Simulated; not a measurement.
# CsIn3: a trial structure relaxed, part 3 of 3

Where does CsIn3 go from the start given, structure reported for this formula (I-4m2, No. 119)?

DFT PBE, scalar-relativistic, plane waves, PAW. Earlier steps stand in the parts before.

**4. Relaxation repeated from the new cell**

input.yaml reads:

```yaml
crystal:
  lattice:
    - [-3.6194619517, 3.6194619517, 8.5934493008]
    - [3.6194619517, -3.6194619517, 8.5934493008]
    - [3.6194619517, 3.6194619517, -8.5934493008]
  atoms:
    - { symbol: Cs, position: [0.1270300081, 0.6270300081, 0.5] }
    - { symbol: Cs, position: [0.3729699919, 0.8729699919, 0.5] }
    - { symbol: Cs, position: [0.0, 0.0, 0.0] }
    - { symbol: In, position: [0.6083818748, 0.3050661484, 0.6966842736] }
    - { symbol: In, position: [0.6949338516, 0.3916181252, 0.3033157264] }
    - { symbol: In, position: [0.6083818748, 0.9116976011, 0.3033157264] }
    - { symbol: In, position: [0.0883023989, 0.3916181252, 0.6966842736] }
    - { symbol: In, position: [0.5, 0.5, 0.0] }
    - { symbol: In, position: [0.7791361122, 0.5718521003, 0.792715988] }
    - { symbol: In, position: [0.4281478997, 0.2208638878, 0.207284012] }
    - { symbol: In, position: [0.7791361122, 0.9864201242, 0.207284012] }
    - { symbol: In, position: [0.0135798758, 0.2208638878, 0.792715988] }
basis:
  ecutwfc: 420
kpoints:
  mp_grid: { grid: [8, 8, 8] }
hamiltonian:
  xc: pbe
scf:
  occupations: { method: gaussian, width: 0.1 }
output:
  forces: true
  stress: true
  eigenvalues: true
relax:
  adjacent_minimum: "off"
  f_tol: 0.01
  max_steps: 80
  cell: { stress_tol: 0.05 }
```

Run with:

```sh
dft run input.yaml --threads 4 --pin off --max-ram 10240MiB --backend cpu --events-out ev --progress --plain --runs-dir out
```

The log of the run (excerpt; [...] marks lines left out):

```text
Warning: RAYON_NUM_THREADS=4 ignored (pool sized by the plan → 4); use --threads N
[...]
Pseudopotentials: kind: paw
Pseudopotential: Cs, paw, valence charge 9, recommended cutoff 420 eV (normal), Cs.paw
Pseudopotential: In, paw, valence charge 13, recommended cutoff 420 eV (normal), In.paw
Functional definition: PBE
[...]
Crystal: 12 atoms, lattice volume = 450.314 Å³
[...]
    - { symbol: In, position: [0.6083818747749999, 0.91169760115, 0.303315726375] }
    - { symbol: In, position: [0.08830239885, 0.391618125225, 0.696684273625] }
    - { symbol: In, position: [0.5, 0.5, 0.0] }
    - { symbol: In, position: [0.779136112225, 0.5718521002499999, 0.7927159880249999] }
    - { symbol: In, position: [0.42814789975, 0.22086388777500005, 0.20728401197500002] }
    - { symbol: In, position: [0.7791361122250001, 0.9864201242000001, 0.20728401197500004] }
    - { symbol: In, position: [0.013579875799999919, 0.220863887775, 0.7927159880249999] }
```

Wall time 2.2 min (4 threads of Intel Xeon 6975P-C (Granite Rapids), shared host); peak memory 2.3 GiB.

The steps of the relaxation:

| step | energy from step 1 (eV/cell) | largest force component (eV/Å) | pressure (GPa) | volume (Å³) |
| --- | --- | --- | --- | --- |
| 1 | 0.0000 | 0.0031 | 0.00 | 450.31 |
| 2 | 0.0000 | 0.0031 | 0.00 | 450.31 |

Step 1 is the start. Step 2 repeats the geometry before it on a plane-wave basis chosen anew for that cell, so its energy need not be comparable with the rows above.

Lengths and angles in the start's conventional setting:

|  | before | after | change |
| --- | --- | --- | --- |
| a (Å) | 7.239 | 7.239 | 0.0 % |
| b (Å) | 7.239 | 7.239 | 0.0 % |
| c (Å) | 17.187 | 17.187 | 0.0 % |
| volume (Å³/atom) | 37.53 | 37.53 | 0.0 % |
| shortest distance (Å) | 2.848 | 2.848 | 0.0 % |
| space group (0.01 Å) | I-4m2 | I-4m2 | same |

Forces and stress were held to the start's 8 operations: a distortion of lower symmetry was not tested.

**5. Results**

This closing draws on all 3 parts. Changes of volume or cell count from the first structure of part 1.

Formation energies count from the elements, computed with the same settings in runs not shown here.

| quantity | value |
| --- | --- |
| cell (conventional) | a = 7.239 Å, b = 7.239 Å, c = 17.187 Å, α = 90.00°, β = 90.00°, γ = 90.00° |
| space group | I-4m2 (No. 119) |
| volume | 37.53 Å³/atom |
| gap on the mesh | none (metal) |
| formation energy from the elements | -0.152 eV/atom |

What this shows: The space group stayed I-4m2, and from the first guess the volume went from 34.77 to 37.53 Å³/atom. With -0.15 eV/atom it lies under the elements, which doesn't yet make it stable against other compounds of them.

The gaps are Kohn-Sham values of a semilocal functional, not quasiparticle or optical gaps. Such gaps usually fall short of the measured ones.
